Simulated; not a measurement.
# InPt3: response to strain

Aim: deform InPt3 (equal xx and yy strain of +2 %) and compute stress, forces and field gradients with LAPW, PAW and all-electron datasets made for the crystal.

Program: an electronic-structure code. Level of theory: DFT PBEsol, scalar-relativistic. These are calculated values, not measurements.

## 1. The system as given

Symmetry: Pm-3m, No. 221, cubic system. The conventional cell has a = 3.988 Å, b = 3.988 Å, c = 3.988 Å, α = 90.00°, β = 90.00°, γ = 90.00°. In (site symmetry m-3m) has 12 Pt at 2.82 Å in its first shell of neighbours. Pt (site symmetry 4/mmm) has 4 In at 2.82 Å and 8 Pt at 2.82 Å in its first shell of neighbours.

Structure file:

```xyz
4
Lattice="3.9880 0.0000 0.0000 0.0000 3.9880 0.0000 0.0000 0.0000 3.9880" Properties=species:S:1:pos:R:3 pbc="T T T"
In    0.0000    0.0000    0.0000
Pt    1.9940    1.9940    0.0000
Pt    0.0000    1.9940    1.9940
Pt    1.9940    0.0000    1.9940
```

Atoms are numbered in the order of the input: In1, Pt2, Pt3, Pt4.

## 2. The deformed structure

Space group Pm-3m before, P4/mmm after.

## 3. All-electron LAPW

Input file input.yaml:

```yaml
crystal:
  lattice:
    - [4.06776, 0.0, 0.0]
    - [0.0, 4.06776, 0.0]
    - [0.0, 0.0, 3.988]
  atoms:
    - { symbol: In, position: [0.0, 0.0, 0.0] }
    - { symbol: Pt, position: [0.5, 0.5, 0.0] }
    - { symbol: Pt, position: [0.0, 0.5, 0.5] }
    - { symbol: Pt, position: [0.5, 0.0, 0.5] }
kpoints:
  mp_grid: { grid: [10, 10, 10] }
  band_path:
    path:
      - [0.0, 0.0, 0.0]
      - [0.0, 0.5, 0.0]
      - [0.5, 0.5, 0.0]
      - [0.0, 0.0, 0.0]
      - [0.0, 0.0, 0.5]
      - [0.0, 0.5, 0.5]
      - [0.5, 0.5, 0.5]
      - [0.0, 0.0, 0.5]
      - [0.0, 0.5, 0.0]
    npoints: 5
scf:
  occupations: { method: fermi_dirac, width: 0.05 }
hamiltonian:
  xc: pbesol
  pseudopotentials: { kind: all_electron, lapw: { basis_error: 0.0005 } }
output:
  forces: true
  stress: true
  eigenvalues: true
```

Started as:

```console
$ dft run input.yaml --threads 1 --pin off --max-ram 4096MiB --backend cpu --events-out ev --progress --plain --runs-dir out
```

What it wrote, shortened:

```text
LAPW: plane waves up to 8.461 Å⁻¹, error target 5.0e-4 eV per atom; small_component_spin mean_spin; In in spheres of 1.424 Å, 21 of its electrons in bands, Dirac shells []; Pt in spheres of 1.424 Å, 42 of its electrons in bands, Dirac shells []
[...]
Pseudopotentials: kind: all_electron
Pseudopotential: In, LAPW, valence charge 21, Koelling and Harmon's equation, gaussian nucleus
Pseudopotential: Pt, LAPW, valence charge 42, Koelling and Harmon's equation, gaussian nucleus
Functional definition: PBEsol
[...]
Crystal: 4 atoms, lattice volume = 65.988 Å³
Basis set: ecut = 272.74585543104706 eV, 683 PW (Γ), exchange–correlation at level 2
Bands: 89, of which v1, the nominal top of the filled ones, is band 74 counted from 1 (73 counted from 0)
Symmetry: 16 space group operations
Space group: P4/mmm (ITA 123), of the structure as read, at distance tolerance 4.0e-5 Å
k-points: 126 of 1000
[...]
SCF iter   1: F=—  HF=-1662430.681303 eV  |F-HF|=—  |Δ(HF+E_count)|=         —  Δρ=2.79e-2  dr2=3.32e-1  ethr=2.25e-4  ⟨swp⟩=3.0  Hψ=70172  notcnv=0
[...]
the basis was enlarged: its passes take 1.8 MiB over the memory plan, 1 of 1 planned eigensolver slots
[...]
SCF iter  13: F=-1662429.449518 eV  HF=-1662429.449518 eV  |F-HF|=9.31e-10  |Δ(HF+E_count)|=   3.70e-8  Δρ=2.85e-6  dr2=3.60e-9  ethr=3.53e-11  ⟨swp⟩=2.0  Hψ=32492  notcnv=0
[...]
the search or the solves at the SCF's close seem to have found levels that the self-consistency loop had missed (the run counts 1). By its estimate they hold under 1e-12 electrons; where the run keeps them, the occupations were computed again with them
NSCF: frozen V_eff on 41 k-points
SCF converged after 13 iterations
Free energy (F): -1662429.449518 eV
[...]
E sigma→0 (E₀):  -1662429.436845 eV
Entropy (-TS):   -0.025346 eV (-6.337 meV/atom)
Fermi energy:    24.779220 eV
[...]
--- Forces (eV/Å), atoms counted from 1 ---
  atom   1  In    -0.00000000     0.00000000     0.00000000
  atom   2  Pt    -0.00000000    -0.00000000     0.00000000
  atom   3  Pt    -0.00000000     0.00000000     0.00000000
  atom   4  Pt     0.00000000     0.00000000     0.00000000
[...]
--- Stress (GPa, compression-positive) ---
       -8.025228       0.000000       0.000000
        0.000000      -8.025228       0.000000
        0.000000       0.000000      -6.153319
  P = ⅓ Tr σ = -7.4013 GPa (-74.013 kbar)
--- Band table (eV; the first three rows and the last of 126) ---
[...]
```

It took 3 min on 1 thread of Intel Xeon 6975P-C (Granite Rapids), shared host; peak memory 1.9 GiB.

Read from it: pressure -7.40 GPa; no gap.

## 4. Frozen-core PAW

Input file input.yaml:

```yaml
crystal:
  lattice:
    - [4.06776, 0.0, 0.0]
    - [0.0, 4.06776, 0.0]
    - [0.0, 0.0, 3.988]
  atoms:
    - { symbol: In, position: [0.0, 0.0, 0.0] }
    - { symbol: Pt, position: [0.5, 0.5, 0.0] }
    - { symbol: Pt, position: [0.0, 0.5, 0.5] }
    - { symbol: Pt, position: [0.5, 0.0, 0.5] }
kpoints:
  mp_grid: { grid: [10, 10, 10] }
scf:
  occupations: { method: fermi_dirac, width: 0.05 }
hamiltonian:
  xc: pbesol
  pseudopotentials: { kind: paw }
output:
  forces: true
  stress: true
  eigenvalues: true
  efg: { contact_densities: true }
```

Started as:

```console
$ dft run input.yaml --threads 1 --pin off --max-ram 4096MiB --backend cpu --events-out ev --progress --plain --runs-dir out
```

What it wrote, shortened:

```text
In, Pt: output.efg is read without spin–orbit coupling, which moves field gradients at and beside such atoms by some per cent and up to a factor of two; PAW files take it under magnetization.noncollinear and magnetization.spin_orbit
[...]
Pseudopotentials: kind: paw
Pseudopotential: In, paw, valence charge 13, recommended cutoff 420 eV (normal)
Pseudopotential: Pt, paw, valence charge 18, recommended cutoff 420 eV (normal)
Functional definition: PBEsol
[...]
Crystal: 4 atoms, lattice volume = 65.988 Å³
Basis set: ecut = 420 eV, 1317 PW (Γ), exchange–correlation on 60×60×54 points (8 copies of the dense FFT grid, shifted against one another)
Bands: 41, of which v1, the nominal top of the filled ones, is band 34 counted from 1 (33 counted from 0)
Symmetry: 16 space group operations
Space group: P4/mmm (ITA 123), of the structure as read, at distance tolerance 4.0e-5 Å
[...]
--- Stress (GPa, compression-positive) ---
       -8.019617       0.000000       0.000000
        0.000000      -8.019617       0.000000
        0.000000       0.000000      -6.151225
  P = ⅓ Tr σ = -7.3968 GPa (-73.968 kbar)
--- PAW observables at the nuclei: V_zz in 10²¹ V/m², potentials from the cell's mean, atoms counted from 1 ---
  atom   1  In V_zz =    -0.096955   η = 0.0000   by run symmetry: allowed
            electrostatic potential = -7952.128454 V   contact ρ = 1131327.959927 e/Å³
  atom   2  Pt V_zz =    -8.548021   η = 0.0000   by run symmetry: allowed
            electrostatic potential = -16125.604887 V   contact ρ = 12069277.735990 e/Å³
  atom   3  Pt V_zz =    -8.521347   η = 0.1621   by run symmetry: allowed
            electrostatic potential = -16125.576544 V   contact ρ = 12069278.123230 e/Å³
  atom   4  Pt V_zz =    -8.521347   η = 0.1621   by run symmetry: allowed
            electrostatic potential = -16125.576544 V   contact ρ = 12069278.123230 e/Å³
--- Band table (eV; the first three rows and the last of 126) ---
[...]
```

It took 9.1 s on 1 thread of Intel Xeon 6975P-C (Granite Rapids), shared host; peak memory 0.6 GiB.

This run gives: pressure -7.40 GPa; no gap; Vzz In1 -0.10 (η = 0.00), Pt2 -8.55 (η = 0.00), Pt3 -8.52 (η = 0.16) (10²¹ V/m²).

## 5. Datasets made for this crystal

input.yaml, as its differences from that of step 4:

```diff
@@ -16,3 +16,3 @@
   xc: pbesol
-  pseudopotentials: { kind: paw }
+  pseudopotentials: { kind: all_electron, datasets: crystal }
 output:
```

Started as:

```console
$ dft run input.yaml --threads 1 --pin off --max-ram 4096MiB --backend cpu --events-out ev --progress --plain --runs-dir out
```

What it wrote, shortened:

```text
[...]
band count auto-derived: 28 (N_el = 43.0; filled up to band 22; 26 by the electrons, moments and atoms)
In, Pt: output.efg is read without spin–orbit coupling, which moves field gradients at and beside such atoms by some per cent and up to a factor of two; PAW files take it under magnetization.noncollinear and magnetization.spin_orbit
[...]
Pseudopotentials: kind: all_electron
Pseudopotential: In, paw, valence charge 21, recommended cutoff 260 eV (normal), Koelling and Harmon's equation, gaussian nucleus
Pseudopotential: Pt, paw, valence charge 18, recommended cutoff 260 eV (normal), Koelling and Harmon's equation, gaussian nucleus
Functional definition: PBEsol
[...]
Crystal: 4 atoms, lattice volume = 65.988 Å³
Basis set: ecut = 260 eV, 619 PW (Γ), exchange–correlation on 48×48×48 points (8 copies of the dense FFT grid, shifted against one another)
[...]
        0.000000      -8.020332       0.000000
        0.000000       0.000000      -6.148297
  P = ⅓ Tr σ = -7.3963 GPa (-73.963 kbar)
  It holds what live shells' own plane waves past their cutoff add
--- PAW observables at the nuclei: V_zz in 10²¹ V/m², potentials from the cell's mean, atoms counted from 1 ---
  atom   1  In V_zz =    -0.088933   η = 0.0000   by run symmetry: allowed
            electrostatic potential = -7950.088808 V   contact ρ = 1131258.039378 e/Å³
  atom   2  Pt V_zz =    -8.801285   η = 0.0000   by run symmetry: allowed
            electrostatic potential = -16122.711061 V   contact ρ = 12062144.525461 e/Å³
  atom   3  Pt V_zz =    -8.768461   η = 0.1637   by run symmetry: allowed
            electrostatic potential = -16122.683351 V   contact ρ = 12062144.980514 e/Å³
  atom   4  Pt V_zz =    -8.768461   η = 0.1637   by run symmetry: allowed
            electrostatic potential = -16122.683352 V   contact ρ = 12062144.980542 e/Å³
--- Band table (eV; the first three rows and the last of 126) ---
[... band rows left out ...]
[...]
```

It took 29 s on 1 thread of Intel Xeon 6975P-C (Granite Rapids), shared host; peak memory 1.1 GiB.

Read from it: pressure -7.40 GPa; no gap; Vzz In1 -0.09 (η = 0.00), Pt2 -8.80 (η = 0.00), Pt3 -8.77 (η = 0.16) (10²¹ V/m²).

## 6. Side by side

Stress (GPa, compression positive):

```csv
method,xx,yy,zz,yz,xz,xy
LAPW,-8.03,-8.03,-6.15,0.00,0.00,0.00
PAW,-8.02,-8.02,-6.15,0.00,0.00,0.00
crystal datasets,-8.02,-8.02,-6.15,0.00,0.00,0.00
```

| method | pressure (GPa) | Vzz In1 (10²¹ V/m²) | Vzz Pt2 (10²¹ V/m²) | Vzz Pt3 (10²¹ V/m²) | SCF cycles, by the record's count |
| --- | --- | --- | --- | --- | --- |
| LAPW | -7.40 | – | – | – | 13 |
| PAW | -7.40 | -0.10 | -8.55 | -8.52 | 7 |
| crystal datasets | -7.40 | -0.09 | -8.80 | -8.77 | 10 |

## 7. Summary of results

| quantity | value |
| --- | --- |
| pressure | LAPW -7.40, PAW -7.40, crystal datasets -7.40 GPa |
| largest shear or deviatoric stress (LAPW) | 1.25 GPa |

In words: The largest part of the stress beyond the pressure is 1.25 GPa in size, in the zz component; the atoms are carried along and not relaxed. No run of the undeformed cell stands beside it, so pressure and stress hold what the given cell had before the change, as far as its symmetry allows. PAW: stress within 0.01 GPa of LAPW. Crystal datasets: stress within 0.01 GPa of LAPW. Spin-orbit coupling is left out, though the cell holds Pt; in elements this heavy it can shift bands and gaps by tenths of an eV.
